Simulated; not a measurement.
# TiOs: stress in a strained cell

TiOs is deformed so: equal xx and yy strain of +1 %. What stress and forces result, by LAPW, PAW and all-electron datasets made for the crystal?

Computed with an electronic-structure code (DFT PBEsol, scalar-relativistic, unless a step's input says otherwise).

## (1) Starting point

It takes space group Pm-3m (No. 221, cubic). The conventional cell has a = 3.080 Å, b = 3.080 Å, c = 3.080 Å, α = 90.00°, β = 90.00°, γ = 90.00°. Ti (site symmetry m-3m) has 8 Os at 2.67 Å as nearest neighbours. Os (site symmetry m-3m) is surrounded by 8 Ti at 2.67 Å.

Structure file:

```cif
data_structure
_symmetry_space_group_name_H-M 'Pm-3m'
_symmetry_Int_Tables_number 221
_cell_length_a 3.0800
_cell_length_b 3.0800
_cell_length_c 3.0800
_cell_angle_alpha 90.000
_cell_angle_beta 90.000
_cell_angle_gamma 90.000
_cell_volume 29.22
loop_
_atom_site_label
_atom_site_type_symbol
_atom_site_symmetry_multiplicity
_atom_site_Wyckoff_symbol
_atom_site_fract_x
_atom_site_fract_y
_atom_site_fract_z
_atom_site_occupancy
Ti1 Ti 1 b 0.50000 0.50000 0.50000 1
Os1 Os 1 a 0.00000 0.00000 0.00000 1
```

The file gives the conventional cell by its symmetry; the runs use the cell typed in the input.

Atoms are numbered in the order of the input: Ti1, Os2.

## (2) The deformed structure

Space group Pm-3m before, P4/mmm after.

## (3) LAPW, all electrons

Contents of input.yaml:

```yaml
crystal:
  lattice:
    - [3.1108, 0.0, 0.0]
    - [0.0, 3.1108, 0.0]
    - [0.0, 0.0, 3.08]
  atoms:
    - { symbol: Ti, position: [0.5, 0.5, 0.5] }
    - { symbol: Os, position: [0.0, 0.0, 0.0] }
kpoints:
  mp_grid: { grid: [13, 13, 13] }
  band_path:
    path:
      - [0.0, 0.0, 0.0]
      - [0.0, 0.5, 0.0]
      - [0.5, 0.5, 0.0]
      - [0.0, 0.0, 0.0]
      - [0.0, 0.0, 0.5]
      - [0.0, 0.5, 0.5]
      - [0.5, 0.5, 0.5]
      - [0.0, 0.0, 0.5]
      - [0.0, 0.5, 0.0]
    npoints: 5
scf:
  occupations: { method: fermi_dirac, width: 0.03 }
hamiltonian:
  xc: pbesol
  pseudopotentials: { kind: all_electron, lapw: { basis_error: 0.0005 } }
output:
  forces: true
  stress: true
  eigenvalues: true
```

The run is started by

```
$ dft run input.yaml --threads 1 --pin off --max-ram 3072MiB --backend cpu --events-out ev --progress --plain --runs-dir out
```

The program printed, cut to the lines that bear on the results:

```text
LAPW: plane waves up to 8.750 Å⁻¹, error target 5.0e-4 eV per atom; small_component_spin mean_spin; Ti in spheres of 1.301 Å, 12 of its electrons in bands, Dirac shells []; Os in spheres of 1.384 Å, 40 of its electrons in bands, Dirac shells []
[...]
Pseudopotentials: kind: all_electron
Pseudopotential: Ti, LAPW, valence charge 12, Koelling and Harmon's equation, gaussian nucleus
Pseudopotential: Os, LAPW, valence charge 40, Koelling and Harmon's equation, gaussian nucleus
Functional definition: PBEsol
[...]
Crystal: 2 atoms, lattice volume = 29.805 Å³
Basis set: ecut = 291.71286662378134 eV, 341 PW (Γ), exchange–correlation at level 2
Bands: 32, of which v1, the nominal top of the filled ones, is band 26 counted from 1 (25 counted from 0)
Symmetry: 16 space group operations
Space group: P4/mmm (ITA 123), of the structure as read, at distance tolerance 3.1e-5 Å
k-points: 196 of 2197
[...]
SCF iter   1: F=—  HF=-492501.929164 eV  |F-HF|=—  |Δ(HF+E_count)|=         —  Δρ=3.68e-2  dr2=3.69e-1  ethr=7.08e-4  ⟨swp⟩=2.3  Hψ=39673  notcnv=0
[...]
the basis was enlarged: its passes take 1.7 MiB over the memory plan, 1 of 1 planned eigensolver slots
[...]
SCF iter  10: F=-492501.396000 eV  HF=-492501.396000 eV  |F-HF|=2.81e-8  |Δ(HF+E_count)|=   1.80e-7  Δρ=7.02e-6  dr2=2.38e-8  ethr=2.00e-9  ⟨swp⟩=2.0  Hψ=18636  notcnv=0
[...]
NSCF: frozen V_eff on 41 k-points
SCF converged after 10 iterations
Free energy (F): -492501.396000 eV
[...]
E sigma→0 (E₀):  -492501.395589 eV
Entropy (-TS):   -0.000824 eV (-0.412 meV/atom)
Fermi energy:    23.115322 eV
[...]
--- Forces (eV/Å), atoms counted from 1 ---
  atom   1  Ti    -0.00000000     0.00000000     0.00000000
  atom   2  Os    -0.00000000     0.00000000     0.00000000
[...]
--- Stress (GPa, compression-positive) ---
      -10.363999      -0.000000       0.000000
       -0.000000     -10.363999      -0.000000
        0.000000      -0.000000      -7.162598
  P = ⅓ Tr σ = -9.2969 GPa (-92.969 kbar)
--- Band table (eV; the first three rows and the last of 196) ---
[...]
```

Wall time 46 s (1 thread of Intel Xeon Platinum 8488C (Sapphire Rapids), shared host); peak memory 0.8 GiB.

Result: pressure -9.30 GPa; no gap.

## (4) Frozen-core PAW

Contents of input.yaml:

```yaml
crystal:
  lattice:
    - [3.1108, 0.0, 0.0]
    - [0.0, 3.1108, 0.0]
    - [0.0, 0.0, 3.08]
  atoms:
    - { symbol: Ti, position: [0.5, 0.5, 0.5] }
    - { symbol: Os, position: [0.0, 0.0, 0.0] }
kpoints:
  mp_grid: { grid: [13, 13, 13] }
scf:
  occupations: { method: fermi_dirac, width: 0.03 }
hamiltonian:
  xc: pbesol
  pseudopotentials: { kind: paw }
output:
  forces: true
  stress: true
  eigenvalues: true
  efg: { contact_densities: true }
  write_density: true
  write_potential: true
  elf: true
  volumetric_format: npy
```

The run is started by

```
$ dft run input.yaml --threads 1 --pin off --max-ram 3072MiB --backend cpu --events-out ev --progress --plain --runs-dir out
```

The program printed:

```text
Os: output.efg is read without spin–orbit coupling, which moves field gradients at and beside such atoms by some per cent and up to a factor of two; PAW files take it under magnetization.noncollinear and magnetization.spin_orbit
Engine: dft
Pseudopotentials: kind: paw
Pseudopotential: Ti, paw, valence charge 12, recommended cutoff 420 eV (normal)
Pseudopotential: Os, paw, valence charge 16, recommended cutoff 420 eV (normal)
[... 1 set-up line as earlier in the session ...]
  exchange = pbesol_x
  correlation = pbesol_c
Crystal: 2 atoms, lattice volume = 29.805 Å³
Basis set: ecut = 420 eV, 603 PW (Γ), exchange–correlation on 48×48×48 points (8 copies of the dense FFT grid, shifted against one another)
Bands: 18, of which v1, the nominal top of the filled ones, is band 14 counted from 1 (13 counted from 0)
[... 2 set-up lines as earlier in the session ...]
k-points: 196 of 2197
Non-local potential: Ti, projectors of the file, l = 0: 3, l = 1: 2, l = 2: 3, l = 3: 1
Non-local potential: Os, projectors of the file, l = 0: 3, l = 1: 2, l = 2: 2, l = 3: 1
PAW form: soft (Blöchl's): semilocal exchange-correlation on the pseudo side does not see the compensation charge
PAW frozen core: Ti, regenerated for the run's functional, and the local potential with it (the file was generated under x = pbe(κ = 0.804, μ = 0.2195149727645171), c = pbe(β = 0.06672455060314922))
PAW frozen core: Os, regenerated for the run's functional, and the local potential with it (the file was generated under x = pbe(κ = 0.804, μ = 0.2195149727645171), c = pbe(β = 0.06672455060314922))
PAW one-centre angular grid: Ti, 590 points (default); XC on 64 Gauss nodes
PAW one-centre angular grid: Os, 590 points (default); XC on 64 Gauss nodes
Initial density: superposition of atomic densities (neutral atoms: chi_scale 0, normalization atom), corrected by the library's trained network
Initial wavefunctions: pseudopotential atomic-orbital guess
Functional: x = pbesol(κ = 0.804, μ = 0.12345679012345678), c = pbesol(β = 0.046)
SCF iter   1: F=—  HF=-13726.333627 eV  |F-HF|=—  |Δ(HF+E_count)|=         —  Δρ=6.63e-3  dr2=1.40e-2  ethr=1.77e-3  ⟨swp⟩=4.0  Hψ=14160  notcnv=0
preconditioner: auto → none  [metal: Δε(μ)=0.056 eV  Ē_g=4.872 eV  σ=0.030 eV  W_gap=0.38  n_scr=6 (ndim 8)  ℏωp=23.6 eV  f_vac=0.000  D(μ)=0.24/eV (n_scr^D=0)  sad-step TF]
SCF iter   2: F=—  HF=-13726.332587 eV  |F-HF|=—  |Δ(HF+E_count)|=   1.04e-3  Δρ=3.79e-3  dr2=5.49e-3  ethr=5.01e-5  ⟨swp⟩=2.0  Hψ=5860  notcnv=0
SCF iter   3: F=—  HF=-13726.331983 eV  |F-HF|=—  |Δ(HF+E_count)|=   6.05e-4  Δρ=4.83e-4  dr2=6.47e-5  ethr=1.96e-5  ⟨swp⟩=2.0  Hψ=4929  notcnv=0
SCF iter   4: F=—  HF=-13726.331973 eV  |F-HF|=—  |Δ(HF+E_count)|=   9.78e-6  Δρ=1.18e-4  dr2=2.65e-6  ethr=2.31e-7  ⟨swp⟩=2.0  Hψ=6080  notcnv=0
SCF iter   5: F=—  HF=-13726.331972 eV  |F-HF|=—  |Δ(HF+E_count)|=   4.69e-7  Δρ=2.76e-5  dr2=1.36e-7  ethr=9.47e-9  ⟨swp⟩=2.0  Hψ=5295  notcnv=0
SCF iter   6: F=-13726.331972 eV  HF=-13726.331972 eV  |F-HF|=4.40e-10  |Δ(HF+E_count)|=   1.00e-8  Δρ=2.93e-6  dr2=1.71e-9  ethr=3.57e-10  ⟨swp⟩=7.2  Hψ=20324  notcnv=0
SCF 1 converged in 6 iterations: F = -13726.331972 eV  dr2 = 1.71e-9
SCF converged after 6 iterations
Free energy (F): -13726.331972 eV
Harris-Foulkes:  -13726.331972 eV  (|F-HF|=4.40e-10)
Internal energy: -13726.331149 eV  (E = F + TS)
E sigma→0 (E₀):  -13726.331561 eV
Entropy (-TS):   -0.000823 eV (-0.412 meV/atom)
Fermi energy:    19.721857 eV
--- Per-component energies (eV) ---
  E_band       = -240.493415
  E_kinetic    = 834.655201
  E_local      = -1614.072038  (includes V_loc(G=0)·N_el)
  E_nonlocal   = 8.335211
  E_hartree    = 658.926592
  E_xc         = -362.588963
  E_vxc        = -406.142691  (∫ρ·V_xc dr)
  E_paw        = -9901.442016  (= ΣΔE_a)
  E_vpaw       = -381.120310  (= ΣTr[D̂ρ^β])
  E_aug_tail   = 0.000028  (compensation charges beyond the density's cutoff)
  E_ewald      = -3350.532481
  E_core_change = 0.387317  (= ΣΔE_core)
  E_smearing   = -0.000823  (= −TS)
  E_closure    = 0.000000  (closes the sum)
  Σ components = -13726.331972   (vs F -13726.331972, Δ=0.00e0)
--- Forces (eV/Å), atoms counted from 1 ---
  atom   1  Ti     0.00000000    -0.00000000    -0.00000000
  atom   2  Os     0.00000000     0.00000000     0.00000000
  max |Σ_I F_I| component: 4.10e-29 eV/Å
--- Stress (GPa, compression-positive) ---
      -10.357704      -0.000000       0.000000
       -0.000000     -10.357704      -0.000000
        0.000000      -0.000000      -7.155834
  P = ⅓ Tr σ = -9.2904 GPa (-92.904 kbar)
--- PAW observables at the nuclei: V_zz in 10²¹ V/m², potentials from the cell's mean, atoms counted from 1 ---
  atom   1  Ti V_zz =    -0.017401   η = 0.0000   by run symmetry: allowed
            electrostatic potential = -2540.399544 V   contact ρ = 56644.613090 e/Å³
  atom   2  Os V_zz =    -2.847543   η = 0.0000   by run symmetry: allowed
            electrostatic potential = -15461.002552 V   contact ρ = 10298622.282852 e/Å³
--- Band table (eV; the first three rows and the last of 196) ---
  k-point 0: bands = ["-66.1921", "-37.0354", "-25.5562", "-25.5562", "-25.5351", "-13.2902", "-13.2902", "-13.2824", "11.2774", "14.5613", "14.5817", "18.3593", "18.4616", "18.4616", "21.4774", "21.5915", "23.3155", "23.3155"]
  k-point 1: bands = ["-66.1918", "-37.0344", "-25.5552", "-25.5552", "-25.5432", "-13.2971", "-13.2902", "-13.2902", "11.4067", "14.6226", "14.6792", "18.4068", "18.4335", "18.4335", "21.4635", "21.5271", "23.0274", "23.0274"]
  k-point 2: bands = ["-66.1909", "-37.0316", "-25.5653", "-25.5524", "-25.5524", "-13.3376", "-13.2903", "-13.2903", "11.7816", "14.8028", "14.9555", "18.3592", "18.3592", "18.5463", "21.1019", "21.6646", "22.3807", "22.3807"]
  k-point 195: bands = ["-66.1774", "-36.9764", "-25.6605", "-25.6602", "-25.6563", "-13.4830", "-13.4705", "-13.4693", "16.0516", "16.1175", "16.1490", "18.0964", "18.1409", "18.1854", "20.9783", "21.0654", "22.6263", "22.6685"]
```

Wall time 6.6 s (1 thread of Intel Xeon Platinum 8488C (Sapphire Rapids), shared host); peak memory 0.51 GiB.

In short: pressure -9.29 GPa; no gap; Vzz Ti1 -0.02 (η = 0.00), Os2 -2.85 (η = 0.00) (10²¹ V/m²).

Density in a lattice plane of the grid's cell (edges 3.11 and 3.08 Å, at 0.000 of the third edge), which holds Os.

Values in e/Å³, 12 rows by 12 columns:
```
7.64 7.07 4.56 1.59 0.58 0.34 0.29 0.34 0.58 1.59 4.56 7.07
5.36 4.61 2.73 1.02 0.48 0.31 0.27 0.31 0.48 1.02 2.73 4.61
1.96 1.65 1.04 0.57 0.36 0.27 0.25 0.27 0.36 0.57 1.04 1.65
0.66 0.60 0.49 0.37 0.28 0.23 0.21 0.23 0.28 0.37 0.49 0.60
0.36 0.35 0.32 0.28 0.23 0.20 0.19 0.20 0.23 0.28 0.32 0.35
0.31 0.30 0.28 0.25 0.22 0.19 0.18 0.19 0.22 0.25 0.28 0.30
0.36 0.35 0.32 0.28 0.23 0.20 0.19 0.20 0.23 0.28 0.32 0.35
0.66 0.60 0.49 0.37 0.28 0.23 0.21 0.23 0.28 0.37 0.49 0.60
1.96 1.65 1.04 0.57 0.36 0.27 0.25 0.27 0.36 0.57 1.04 1.65
5.36 4.61 2.73 1.02 0.48 0.31 0.27 0.31 0.48 1.02 2.73 4.61
7.64 7.07 4.56 1.59 0.58 0.34 0.29 0.34 0.58 1.59 4.56 7.07
7.77 7.63 5.29 1.88 0.63 0.35 0.30 0.35 0.63 1.88 5.29 7.63
```
Columns run along the first of these edges and rows up along the second, over one cell in 12 and 12 even steps from the bottom left corner. Atoms in the plane (fractional): Os at (0.00, 0.00).

ELF in the same plane.

Values, 12 rows by 12 columns:
```
0.48 0.61 0.64 0.40 0.23 0.34 0.47 0.34 0.23 0.40 0.64 0.61
0.62 0.65 0.58 0.36 0.29 0.39 0.47 0.39 0.29 0.36 0.58 0.65
0.41 0.41 0.37 0.31 0.36 0.43 0.46 0.43 0.36 0.31 0.37 0.41
0.21 0.24 0.29 0.36 0.40 0.40 0.39 0.40 0.40 0.36 0.29 0.24
0.31 0.34 0.39 0.43 0.40 0.33 0.30 0.33 0.40 0.43 0.39 0.34
0.45 0.46 0.47 0.46 0.39 0.30 0.25 0.30 0.39 0.46 0.47 0.46
0.31 0.34 0.39 0.43 0.40 0.33 0.30 0.33 0.40 0.43 0.39 0.34
0.21 0.24 0.29 0.36 0.40 0.40 0.39 0.40 0.40 0.36 0.29 0.24
0.41 0.41 0.37 0.31 0.36 0.43 0.46 0.43 0.36 0.31 0.37 0.41
0.62 0.65 0.58 0.36 0.29 0.39 0.47 0.39 0.29 0.36 0.58 0.65
0.48 0.61 0.64 0.40 0.23 0.34 0.47 0.34 0.23 0.40 0.64 0.61
0.23 0.48 0.62 0.40 0.21 0.32 0.46 0.32 0.21 0.40 0.62 0.48
```
Columns run along the first of these edges and rows up along the second, over one cell in 12 and 12 even steps from the bottom left corner. Atoms in the plane (fractional): Os at (0.00, 0.00).

Both are smooth fields of the valence electrons: close to the nuclei they are not physical.

The highest ELF values outside the cores: 0.48 between the atoms, 1.7 Å from Os.

## (5) All-electron PAW on datasets made for the crystal

input.yaml: that of step 4 with these lines changed.

```diff
@@ -14,3 +14,3 @@
   xc: pbesol
-  pseudopotentials: { kind: paw }
+  pseudopotentials: { kind: all_electron, datasets: crystal }
 output:
@@ -20,5 +20 @@
   efg: { contact_densities: true }
-  write_density: true
-  write_potential: true
-  elf: true
-  volumetric_format: npy
```

The run is started by

```
$ dft run input.yaml --threads 1 --pin off --max-ram 3072MiB --backend cpu --events-out ev --progress --plain --runs-dir out
```

The program printed, cut to the lines that bear on the results:

```text
[...]
band count auto-derived: 28 (N_el = 42.0; filled up to band 21; 26 by the electrons, moments and atoms)
Os: output.efg is read without spin–orbit coupling, which moves field gradients at and beside such atoms by some per cent and up to a factor of two; PAW files take it under magnetization.noncollinear and magnetization.spin_orbit
[...]
[... 1 set-up line as earlier in the session ...]
Pseudopotential: Ti, paw, valence charge 12, recommended cutoff 460 eV (normal), Koelling and Harmon's equation, gaussian nucleus
Pseudopotential: Os, paw, valence charge 30, recommended cutoff 460 eV (normal), Koelling and Harmon's equation, gaussian nucleus
[... 1 set-up line as earlier in the session ...]
[...]
Crystal: 2 atoms, lattice volume = 29.805 Å³
Basis set: ecut = 460 eV, 691 PW (Γ), exchange–correlation on 48×48×48 points (8 copies of the dense FFT grid, shifted against one another)
[...]
Fermi energy:    23.115291 eV
[...]
  The terms above E_closure are by the made datasets' own strengths, without shells solved beside the bands.
--- Forces (eV/Å), atoms counted from 1 ---
  atom   1  Ti     0.00000000    -0.00000000    -0.00000000
  atom   2  Os    -0.00000000     0.00000000     0.00000000
[...]
--- Stress (GPa, compression-positive) ---
      -10.363128      -0.000000       0.000000
       -0.000000     -10.363128      -0.000000
        0.000000      -0.000000      -7.161944
  P = ⅓ Tr σ = -9.2961 GPa (-92.961 kbar)
--- PAW observables at the nuclei: V_zz in 10²¹ V/m², potentials from the cell's mean, atoms counted from 1 ---
  atom   1  Ti V_zz =    -0.018781   η = 0.0000   by run symmetry: allowed
            electrostatic potential = -2538.887403 V   contact ρ = 56691.569619 e/Å³
  atom   2  Os V_zz =    -2.875422   η = 0.0000   by run symmetry: allowed
            electrostatic potential = -15458.137915 V   contact ρ = 10292969.258305 e/Å³
--- Band table (eV; the first three rows and the last of 196) ---
[... band rows left out ...]
[...]
```

Run time: 40 s. Hardware: 1 thread of Intel Xeon Platinum 8488C (Sapphire Rapids), shared host; peak memory 1.1 GiB.

In short: pressure -9.30 GPa; no gap; Vzz Ti1 -0.02 (η = 0.00), Os2 -2.88 (η = 0.00) (10²¹ V/m²).

## (6) Side by side

Stress (GPa, compression positive):

```csv
method,xx,yy,zz,yz,xz,xy
LAPW,-10.36,-10.36,-7.16,0.00,0.00,0.00
PAW,-10.36,-10.36,-7.16,0.00,0.00,0.00
crystal datasets,-10.36,-10.36,-7.16,0.00,0.00,0.00
```

| method | pressure (GPa) | Vzz Ti1 (10²¹ V/m²) | Vzz Os2 (10²¹ V/m²) | SCF cycles, all passes |
| --- | --- | --- | --- | --- |
| LAPW | -9.30 | – | – | 10 |
| PAW | -9.29 | -0.02 | -2.85 | 6 |
| crystal datasets | -9.30 | -0.02 | -2.88 | 11 |

## (7) Summary of results

```
                                 quantity                                              value
                                 pressure  LAPW -9.30, PAW -9.29, crystal datasets -9.30 GPa
largest shear or deviatoric stress (LAPW)                                           2.13 GPa
```

In words: The largest part of the stress beyond the pressure is 2.13 GPa in size, in the zz component; the atoms are carried along and not relaxed. No run of the undeformed cell stands beside it, so the pressure holds what the given cell had before the change. PAW: stress within 0.01 GPa of LAPW. Crystal datasets: stress within 0.01 GPa of LAPW. Spin-orbit coupling is left out, though the cell holds Os; in elements this heavy it can shift bands and gaps by tenths of an eV.
